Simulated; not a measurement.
# B3Ru2: a closer look at a trial structure, part 2 of 2

This session takes a relaxed cell of B3Ru2 and sets out to get its elastic tensor and repeat the electronic structure at other levels of theory.

DFT PBE, scalar-relativistic, plane waves, PAW. Earlier steps stand in the parts before.

## (3) Level of theory: PBEsol

input.yaml reads:

```yaml
crystal:
  lattice:
    - [2.9188708863, 0.0, 0.0]
    - [-1.4594354432, 2.5278163379, 0.0]
    - [0.0, 0.0, 12.8155145462]
  atoms:
    - { symbol: B, position: [0.3333333333, 0.6666666667, 0.9694616779] }
    - { symbol: B, position: [0.6666666667, 0.3333333333, 0.4694616779] }
    - { symbol: B, position: [0.3333333333, 0.6666666667, 0.5305383221] }
    - { symbol: B, position: [0.6666666667, 0.3333333333, 0.0305383221] }
    - { symbol: B, position: [0.3333333333, 0.6666666667, 0.75] }
    - { symbol: B, position: [0.6666666667, 0.3333333333, 0.25] }
    - { symbol: Ru, position: [0.3333333333, 0.6666666667, 0.1399214312] }
    - { symbol: Ru, position: [0.6666666667, 0.3333333333, 0.6399214312] }
    - { symbol: Ru, position: [0.3333333333, 0.6666666667, 0.3600785688] }
    - { symbol: Ru, position: [0.6666666667, 0.3333333333, 0.8600785688] }
basis:
  ecutwfc: 420
kpoints:
  mp_grid: { grid: [12, 12, 4] }
  band_path:
    path:
      - [[0.0, 0.0, 0.0], [0.5, 0.0, 0.0], [0.33333333, 0.33333333, 0.0], [0.0, 0.0, 0.0], [0.0, 0.0, 0.5], [0.5, 0.0, 0.5], [0.33333333, 0.33333333, 0.5], [0.0, 0.0, 0.5]]
      - [[0.5, 0.0, 0.5], [0.5, 0.0, 0.0]]
      - [[0.33333333, 0.33333333, 0.5], [0.33333333, 0.33333333, 0.0]]
    npoints: 14
hamiltonian:
  xc: pbesol
scf:
  occupations: { method: gaussian, width: 0.1 }
  n_extra_bands: 25
output:
  forces: true
  stress: true
  eigenvalues: true
  populations: true
  dos: { projected: true, de: 0.02, nscf_kmesh: { grid: [15, 15, 5] } }
  bader: true
  write_density: true
  write_potential: true
  elf: true
  volumetric_format: npy
```

Run with:

```
$ dft run input.yaml --threads 1 --pin off --max-ram 2560MiB --backend cpu --events-out ev --progress --plain --runs-dir out
```

Log:

```text
Warning: RAYON_NUM_THREADS=1 ignored (pool sized by the plan → 1); use --threads N
scf.n_extra_bands = 25 over 41 filled bands (N_el = 82.0): the run solves 66 bands
Engine: dft, x86_64-unknown-linux-gnu
Pseudopotentials: kind: paw
Pseudopotential: B, paw, valence charge 3, recommended cutoff 420 eV (normal), B.paw
Pseudopotential: Ru, paw, valence charge 16, recommended cutoff 420 eV (normal), Ru.paw
Functional definition: PBEsol
  exchange = pbesol_x
  correlation = pbesol_c
Crystal: 10 atoms, lattice volume = 94.558 Å³
Basis set: ecut = 420 eV, 1831 PW (Γ), exchange–correlation on 40×40×180 points (8 copies of the dense FFT grid, shifted against one another)
Bands: 66, of which v1, the nominal top of the filled ones, is band 41 counted from 1 (40 counted from 0)
Symmetry: 24 space group operations
Space group: P63/mmc (ITA 194), of the structure as read, at distance tolerance 4.6e-5 Å
k-points: 57 of 576
Non-local potential: B, projectors of the file, l = 0: 2, l = 1: 2, l = 2: 1
Non-local potential: Ru, projectors of the file, l = 0: 3, l = 1: 2, l = 2: 2, l = 3: 1
PAW form: soft (Blöchl's): semilocal exchange-correlation on the pseudo side does not see the compensation charge
PAW frozen core: B, regenerated for the run's functional, and the local potential with it (the file was generated under x = pbe(κ = 0.804, μ = 0.2195149727645171), c = pbe(β = 0.06672455060314922))
PAW frozen core: Ru, regenerated for the run's functional, and the local potential with it (the file was generated under x = pbe(κ = 0.804, μ = 0.2195149727645171), c = pbe(β = 0.06672455060314922))
PAW one-centre angular grid: B, 110 points (default); XC on 64 Gauss nodes
PAW one-centre angular grid: Ru, 590 points (default); XC on 64 Gauss nodes
Initial density: superposition of atomic densities (neutral atoms: chi_scale 0, normalization atom), corrected by the library's trained network
Initial wavefunctions: pseudopotential atomic-orbital guess
Functional: x = pbesol(κ = 0.804, μ = 0.12345679012345678), c = pbesol(β = 0.046)
SCF iter   1: F=—  HF=-24185.632025 eV  |F-HF|=—  |Δ(HF+E_count)|=         —  Δρ=9.31e-3  dr2=3.16e-2  ethr=1.77e-3  ⟨swp⟩=5.2  Hψ=14850  notcnv=0  defer=417
preconditioner: auto → Kerker (q_TF=auto, 2.664 Å⁻¹)  [metal: Δε(μ)=0.060 eV  Ē_g=11.989 eV  σ=0.100 eV  W_gap=0.33  n_scr=28 (ndim 8)  ℏωp=27.0 eV  f_vac=0.000  D(μ)=3.06/eV (n_scr^D=8)]
SCF iter   2: F=—  HF=-24185.628111 eV  |F-HF|=—  |Δ(HF+E_count)|=   3.91e-3  Δρ=4.96e-3  dr2=1.01e-2  ethr=3.85e-5  ⟨swp⟩=2.0  Hψ=4702  notcnv=0  defer=557
SCF iter   3: F=—  HF=-24185.626813 eV  |F-HF|=—  |Δ(HF+E_count)|=   1.30e-3  Δρ=6.31e-4  dr2=4.67e-4  ethr=1.23e-5  ⟨swp⟩=2.9  Hψ=5301  notcnv=0  defer=557
SCF iter   4: F=—  HF=-24185.626730 eV  |F-HF|=—  |Δ(HF+E_count)|=   8.31e-5  Δρ=1.38e-4  dr2=2.02e-5  ethr=5.70e-7  ⟨swp⟩=2.2  Hψ=3926  notcnv=0  defer=557
SCF iter   5: F=—  HF=-24185.626677 eV  |F-HF|=—  |Δ(HF+E_count)|=   5.33e-5  Δρ=3.18e-5  dr2=1.69e-6  ethr=2.46e-8  ⟨swp⟩=2.1  Hψ=3763  notcnv=0  defer=557
SCF iter   6: F=—  HF=-24185.626677 eV  |F-HF|=—  |Δ(HF+E_count)|=   2.42e-7  Δρ=9.59e-6  dr2=1.27e-7  ethr=2.06e-9  ⟨swp⟩=2.2  Hψ=3936  notcnv=0  defer=557
SCF iter   7: F=-24185.626676 eV  HF=-24185.626676 eV  |F-HF|=3.89e-9  |Δ(HF+E_count)|=   2.11e-8  Δρ=1.95e-6  dr2=6.19e-9  ethr=1.22e-10  ⟨swp⟩=13.0  Hψ=24723  notcnv=0
SCF 1 converged in 7 iterations: F = -24185.626676 eV  dr2 = 6.19e-9
NSCF: frozen V_eff on 129 k-points
NSCF: frozen V_eff on 81 k-points
SCF converged after 7 iterations
Free energy (F): -24185.626676 eV
Harris-Foulkes:  -24185.626676 eV  (|F-HF|=3.89e-9)
Internal energy: -24185.611922 eV  (E = F + TS)
E sigma→0 (E₀):  -24185.619299 eV
Entropy (-TS):   -0.014755 eV (-1.475 meV/atom)
Fermi energy:    18.303428 eV
--- Per-component energies (eV) ---
  E_band       = -375.901635
  E_kinetic    = 2347.090724
  E_local      = -6552.528668  (includes V_loc(G=0)·N_el)
  E_nonlocal   = 1445.981735
  E_hartree    = 2237.309621
  E_xc         = -952.385071
  E_vxc        = -1186.907081  (∫ρ·V_xc dr)
  E_paw        = -14049.670359  (= ΣΔE_a)
  E_vpaw       = -904.153999  (= ΣTr[D̂ρ^β])
  E_aug_tail   = -0.000910  (compensation charges beyond the density's cutoff)
  E_ewald      = -8662.510442
  E_core_change = 1.101450  (= ΣΔE_core)
  E_smearing   = -0.014755  (= −TS)
  E_closure    = -0.000000  (closes the sum)
  Σ components = -24185.626676   (vs F -24185.626676, Δ=0.00e0)
--- Forces (eV/Å), atoms counted from 1 ---
  atom   1  B     -0.00000000     0.00000000    -0.10737937
  atom   2  B      0.00000000    -0.00000000    -0.10737937
  atom   3  B     -0.00000000     0.00000000     0.10737937
  atom   4  B      0.00000000    -0.00000000     0.10737937
  atom   5  B      0.00000000    -0.00000000    -0.00000000
  atom   6  B     -0.00000000     0.00000000     0.00000000
  atom   7  Ru    -0.00000000    -0.00000000    -0.01699549
  atom   8  Ru    -0.00000000     0.00000000    -0.01699549
  atom   9  Ru     0.00000000    -0.00000000     0.01699549
  atom  10  Ru    -0.00000000     0.00000000     0.01699549
  max |Σ_I F_I| component: 2.78e-17 eV/Å
--- Stress (GPa, compression-positive) ---
       -6.911939      -0.000000       0.000000
        0.000000      -6.911939      -0.000000
        0.000000      -0.000000      -7.590722
  P = ⅓ Tr σ = -7.1382 GPa (-71.382 kbar)
--- Band table (eV; the first three rows and the last of 57) ---
  k-point 0: bands = ["-55.0030", "-55.0027", "-54.9857", "-54.9853", "-25.3956", "-25.3829", "-25.2046", "-25.1913", "-24.7595", "-24.7595", "-24.7585", "-24.7585", "-24.7417", "-24.7417", "-24.7407", "-24.7407", "4.8282", "5.1419", "7.4691", "8.6811", "9.9034", "11.2788", "12.4955", "12.6293", "14.4525", "14.5204", "14.5204", "14.5892", "14.5892", "14.8614", "14.8614", "14.8855", "15.0974", "15.0974", "15.2708", "15.2708", "15.9590", "15.9590", "16.3218", "16.3218", "17.0998", "17.0998", "19.4419", "19.6260", "21.0237", "21.0237", "21.5797", "21.5797", "22.4750", "23.1484", "23.7188", "23.7188", "24.4557", "24.4557", "25.4497", "25.4497", "26.2451", "26.2451", "28.1295", "28.3587", "28.4654", "28.8277", "28.9742", "30.2089", "32.9593", "33.3858"]
  k-point 1: bands = ["-55.0029", "-55.0027", "-54.9856", "-54.9854", "-25.3939", "-25.3849", "-25.2025", "-25.1932", "-24.7593", "-24.7593", "-24.7586", "-24.7586", "-24.7415", "-24.7415", "-24.7408", "-24.7408", "4.8670", "5.0868", "7.6096", "8.4200", "10.1804", "11.1009", "12.5324", "12.6202", "14.5205", "14.5335", "14.5335", "14.5837", "14.5837", "14.8261", "14.8716", "14.8716", "15.0124", "15.0124", "15.3904", "15.3904", "15.8106", "15.8106", "16.4984", "16.4984", "17.0091", "17.0091", "19.4661", "19.5957", "21.1085", "21.1085", "21.5008", "21.5008", "22.5728", "23.0477", "23.7965", "23.7965", "24.2919", "24.2919", "25.6232", "25.6232", "26.1603", "26.1603", "28.1775", "28.3509", "28.4656", "28.6686", "29.2231", "30.0170", "33.1914", "33.5742"]
  k-point 2: bands = ["-55.0028", "-55.0028", "-54.9855", "-54.9855", "-25.3895", "-25.3895", "-25.1977", "-25.1977", "-24.7590", "-24.7590", "-24.7590", "-24.7590", "-24.7412", "-24.7412", "-24.7412", "-24.7412", "4.9690", "4.9690", "7.9714", "7.9714", "10.6747", "10.6747", "12.5884", "12.5884", "14.5623", "14.5623", "14.5623", "14.5623", "14.6775", "14.6775", "14.9183", "14.9183", "14.9183", "14.9183", "15.5905", "15.5905", "15.5905", "15.5905", "16.7788", "16.7788", "16.7788", "16.7788", "19.5279", "19.5279", "21.3076", "21.3076", "21.3076", "21.3076", "22.8088", "22.8088", "24.0101", "24.0101", "24.0101", "24.0101", "25.9271", "25.9271", "25.9271", "25.9271", "28.2793", "28.2793", "28.5287", "28.5287", "29.6157", "29.6157", "33.6853", "33.6853"]
  k-point 56: bands = ["-54.9548", "-54.9548", "-54.9379", "-54.9379", "-25.3186", "-25.3186", "-25.1368", "-25.1368", "-25.0363", "-25.0363", "-25.0169", "-25.0169", "-25.0143", "-25.0143", "-24.9925", "-24.9925", "9.6148", "9.6148", "9.7493", "9.7493", "10.6951", "10.6951", "10.7134", "10.7134", "12.5689", "12.5689", "12.6075", "12.6075", "13.4589", "13.4589", "13.7744", "13.7744", "14.9899", "14.9899", "15.7340", "15.7340", "15.8528", "15.8528", "17.7313", "17.7313", "18.6244", "18.6244", "18.9526", "18.9526", "20.7412", "20.7412", "21.4125", "21.4125", "22.1100", "22.1100", "24.1731", "24.1731", "25.5670", "25.5670", "25.5912", "25.5912", "27.8635", "27.8635", "29.3690", "29.3690", "29.4982", "29.4982", "31.0855", "31.0855", "32.1796", "32.1796"]
--- Löwdin populations: 10 sites ---
  site symbol       q [e]
     0      B      3.2531
     1      B      3.2531
     2      B      3.2531
     3      B      3.2531
     4      B      3.4566
     5      B      3.4566
     6     Ru     15.4611
     7     Ru     15.4611
     8     Ru     15.4611
     9     Ru     15.4611
  spilling = 0.002804 (of n_electrons = 82.000000)
--- Bader charges: 10 sites ---
  site symbol  charge [e]  shift [e]
     0      B     -0.0188     0.0029
     1      B     -0.0188     0.0029
     2      B     -0.0188     0.0029
     3      B     -0.0188     0.0029
     4      B     -0.0362     0.0050
     5      B     -0.0362     0.0050
     6     Ru      0.0369     0.0054
     7     Ru      0.0369     0.0054
     8     Ru      0.0368     0.0054
     9     Ru      0.0368     0.0054
  estimated error of the sums over rays = 4.8e-4 e
```

Wall time 94 s (1 thread of Intel Xeon 6975P-C (Granite Rapids), shared host); peak memory 0.74 GiB.

By site:

| atom | Löwdin electrons | Bader charge (e) | Bader volume (Å³) |
| --- | --- | --- | --- |
| B1 | 3.25 | -0.02 | 6.7 |
| B2 | 3.25 | -0.02 | 6.7 |
| B3 | 3.25 | -0.02 | 6.7 |
| B4 | 3.25 | -0.02 | 6.7 |
| B5 | 3.46 | -0.04 | 7.3 |
| B6 | 3.46 | -0.04 | 7.3 |
| Ru7 | 15.46 | +0.04 | 13.3 |
| Ru8 | 15.46 | +0.04 | 13.3 |
| Ru9 | 15.46 | +0.04 | 13.3 |
| Ru10 | 15.46 | +0.04 | 13.3 |

The Löwdin counts miss 0.23 of the 82 electrons, which the atomic orbitals do not span, so they are no charges.

From bands.tsv, the levels nearest the Fermi level at the path's corners, in eV from the Fermi level:

```tsv
point	band 37	band 38	band 39	band 40	band 41	band 42	band 43	band 44
Γ	-2.34	-2.34	-1.98	-1.98	-1.20	-1.20	1.14	1.32
M	-1.57	-1.06	-0.92	-0.03	0.15	0.18	0.55	1.03
K	-2.48	-2.41	-1.27	0.45	0.45	0.60	0.61	0.61
Γ	-2.34	-2.34	-1.98	-1.98	-1.20	-1.20	1.14	1.32
A	-2.71	-2.71	-1.52	-1.52	-1.52	-1.52	1.22	1.22
L	-1.05	-1.05	-0.26	-0.26	0.17	0.17	1.02	1.02
H	-2.45	-2.45	-0.57	-0.57	0.32	0.32	0.65	0.65
A	-2.71	-2.71	-1.52	-1.52	-1.52	-1.52	1.22	1.22
L	-1.05	-1.05	-0.26	-0.26	0.17	0.17	1.02	1.02
M	-1.57	-1.06	-0.92	-0.03	0.15	0.18	0.55	1.03
H	-2.45	-2.45	-0.57	-0.57	0.32	0.32	0.65	0.65
K	-2.48	-2.41	-1.27	0.45	0.45	0.60	0.61	0.61
```

Counts of states by energy window (eV from the Fermi level), total and by projection:

```csv
from,to,total,B 2s,B 2p,Ru 4d
-8,-7,3.17,0.90,0.91,1.17
-7,-6,3.95,0.30,1.52,1.93
-6,-5,6.31,0.24,2.22,3.67
-5,-4,6.94,0.16,2.18,4.46
-4,-3,7.94,0.16,1.87,5.72
-3,-2,7.60,0.17,2.23,4.97
-2,-1,3.70,0.03,0.62,2.97
-1,0,2.20,0.02,0.36,1.79
0,1,3.23,0.10,0.69,2.35
1,2,5.78,0.34,2.11,3.08
2,3,3.37,0.26,1.46,1.50
3,4,2.00,0.22,0.93,0.74
4,5,3.03,0.67,1.42,0.79
5,6,4.68,1.06,2.30,1.08
```

Below -8 eV lie 40 or so more states.

Density in a lattice plane of the grid's cell (edges 2.92 and 12.82 Å, at 0.333 of the third edge), which holds B and Ru.

Values in e/Å³, 12 rows by 6 columns:
```
0.45 0.34 0.46 1.46 2.77 1.45
0.62 0.32 0.62 4.78 8.33 4.77
0.37 0.37 0.37 0.36 0.37 0.36
0.62 0.32 0.62 4.78 8.27 4.77
0.45 0.34 0.45 1.37 2.65 1.36
0.42 0.34 0.42 0.66 0.67 0.65
0.45 0.45 0.45 0.54 0.62 0.54
0.62 0.97 0.62 0.40 0.37 0.40
0.37 0.25 0.37 0.63 0.27 0.63
0.62 0.96 0.62 0.40 0.36 0.40
0.45 0.46 0.45 0.54 0.62 0.54
0.42 0.34 0.42 0.66 0.71 0.66
```
Columns run along the first of these edges and rows up along the second, over one cell in 6 and 12 even steps from the bottom left corner. Atoms in the plane (fractional): B at (0.67, 0.47), B at (0.67, 0.03), B at (0.67, 0.25), Ru at (0.67, 0.64), Ru at (0.67, 0.86).

ELF in the same plane.

Ten even steps from '0' (0.01) to '9' (0.65):
```
878656
353898
343939
474464
888646
575565
343939
353898
878656
969838
848707
333787
363343
525989
848505
424989
363343
333787
848707
969838
```
Columns run along the first of these edges and rows up along the second, over one cell in 6 and 20 even steps from the bottom left corner. Atoms in the plane (fractional): B at (0.67, 0.47), B at (0.67, 0.03), B at (0.67, 0.25), Ru at (0.67, 0.64), Ru at (0.67, 0.86).

Both are smooth fields of the valence electrons: close to the nuclei they are not physical.

The highest ELF values outside the cores: 0.80 on the B–B line, 0.9 Å from B; 0.71 on the B–Ru line, 0.7 Å from B.

## (4) The levels side by side

| level | gap (eV) | pressure (GPa) | CPU time | against the first |
| --- | --- | --- | --- | --- |
| PBE | 0.00 | 0.0 | 1.7 min | × 1 |
| PBEsol | 0.00 | -7.1 | 94 s | × 0.94 |

All at the geometry relaxed with the first.

## (5) What came out

The summary covers parts 1 to 2.

| quantity | value |
| --- | --- |
| C11, C12, C44 (relaxed-ion) | 463, 196, 190 GPa |
| C33, C13, C66 (relaxed-ion) | 779, 163, 133 GPa |
| B, G, E (Hill) (relaxed-ion) | 300, 176, 441 GPa |
| Poisson ratio (relaxed-ion) | 0.25 |
| Debye temperature | 722 K |
| gap (PBEsol) | none (metal) |
| states at the Fermi level (PBEsol) | 1.89 per eV per cell |
| Bader charges (PBEsol) | B -0.04 to -0.02, Ru +0.04 e |

**Reading.** It is stable against strain: the least eigenvalue of C is 133 GPa. By Pugh's rule of thumb B/G = 1.71 (under 1.75) points to a brittle solid; Young's modulus ranges from about 368 to 699 GPa with direction. All levels find a metal. At this fixed cell PBEsol gives -7.1 GPa, so it would relax to a smaller volume.
